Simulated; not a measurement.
**Lu2C: convergence with xc grid**

Lu2C:

```
CELL_PARAMETERS angstrom
1.74725 1.00878 5.83768
-1.74725 1.00878 5.83768
0.00000 -2.01755 5.83768
ATOMIC_POSITIONS crystal
Lu 0.75917 0.75917 0.75917
Lu 0.24083 0.24083 0.24083
C 0.50000 0.50000 0.50000
```

The cell comes from a database or a generator and needn't be the stable form of this composition.

```yaml
Program: an electronic-structure code
Task: convergence study
Functional: r2SCAN
Potentials_or_basis: built-in PAW
Cutoff: "500 eV (not typed: the program's choice for these potentials)"
k_mesh: 8 × 8 × 8
Occupations: gaussian, width 0.1 eV
Spin: spin-orbit coupling, no magnetisation
```

These are the settings of the first run; the series varies xc grid, with any setting tied to it.

Hardware: 2 threads of Arm Neoverse V1, on a shared host.

| xc grid | energy less the tightest run, at zero smearing (meV/atom) | largest force (eV/Å) | SCF cycles | CPU time (s) | peak memory (GiB) |
| --- | --- | --- | --- | --- | --- |
| 1 | 0.14 | 0.140 | 12 | 140 | 0.89 |
| 2 | 0.01 | 0.143 | 11 | 140 | 0.91 |
| 3 | 0.00 | 0.143 | 11 | 140 | 0.93 |
| 4 | 0.00 | 0.143 | 11 | 140 | 0.99 |
| 5 | 0.00 | 0.143 | 11 | 150 | 1.1 |

Against the tightest run, the energy stays within 1 meV/atom from 1 on; the largest force stays within 0.005 eV/Å from 1 on. The tightest run that finished is the yardstick and may itself not be fully converged.

Caveat, for the tightest run too: the PAW data sets come from PBE, with cores solved anew for the run's functional, which leaves a small shift of forces and pressure.
